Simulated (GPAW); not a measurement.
GaGe3:

```
CELL_PARAMETERS angstrom
5.98504 0.00000 0.00000
-2.99252 5.18319 0.00000
0.00000 0.00000 5.03495
ATOMIC_POSITIONS crystal
Ge 0.16356 0.32712 0.25000
Ge 0.16356 0.83644 0.25000
Ge 0.67288 0.83644 0.25000
Ge 0.83644 0.67288 0.75000
Ge 0.83644 0.16356 0.75000
Ge 0.32712 0.16356 0.75000
Ga 0.33333 0.66667 0.75000
Ga 0.66667 0.33333 0.25000
```

The cell comes from a database or a generator and needn't be the stable form of this composition.

```yaml
Program: GPAW 26.7.0
Task: relaxation of cell and atoms
Functional: PBEsol
Dispersion: D4
Potentials_or_basis: PAW data sets generated in the run's folder for this functional
Cutoff: 600 eV
Basis: pw
k_mesh: 4 × 4 × 4
Occupations: fermi-dirac, width 0.05 eV
Spin: no spin polarisation
```

At the start: pressure -6.2 GPa; volume 19.52 Å³/atom.

Question: Where does the relaxation end?

Answer: Over 7 steps the energy falls by 43.9 meV/atom and the volume is 17.57 Å³/atom (-10.0 %); space group P6_3/mmc (No. 194, to 0.05 Å).

The path:
| step | energy change (eV) | largest force (eV/Å) | pressure (GPa) | volume (Å³) |
| --- | --- | --- | --- | --- |
| 1 | 0.0000 | 0.1211 | -6.19 | 156.19 |
| 2 | -0.0253 | 0.1194 | -6.01 | 155.56 |
| 3 | -0.3225 | 0.0245 | -2.15 | 144.80 |
| 4 | -0.3474 | 0.0736 | 0.47 | 139.82 |
| 5 | -0.3504 | 0.0430 | -0.15 | 140.88 |
| 6 | -0.3505 | 0.0390 | -0.12 | 140.83 |
| 7 | -0.3511 | 0.0037 | 0.03 | 140.56 |

Final structure:
```
CELL_PARAMETERS angstrom
5.76630 0.00000 0.00000
-2.88315 4.99376 0.00000
0.00000 0.00000 4.88129
ATOMIC_POSITIONS crystal
Ge 0.16722 0.33445 0.25000
Ge 0.16722 0.83278 0.25000
Ge 0.66555 0.83278 0.25000
Ge 0.83278 0.66555 0.75000
Ge 0.83278 0.16722 0.75000
Ge 0.33445 0.16722 0.75000
Ga 0.33333 0.66667 0.75000
Ga 0.66667 0.33333 0.25000
```

Caveat: the real-space grid changes only in steps as the cell moves; pairwise dispersion overbinds metals, which lowers pressure and volume.

Cost: the PBEsol+D4 cell relaxation behind this (8 atoms in its input) took 5.7 min of wall time on one thread of Arm Neoverse V2. The host was shared, so the time is rough.
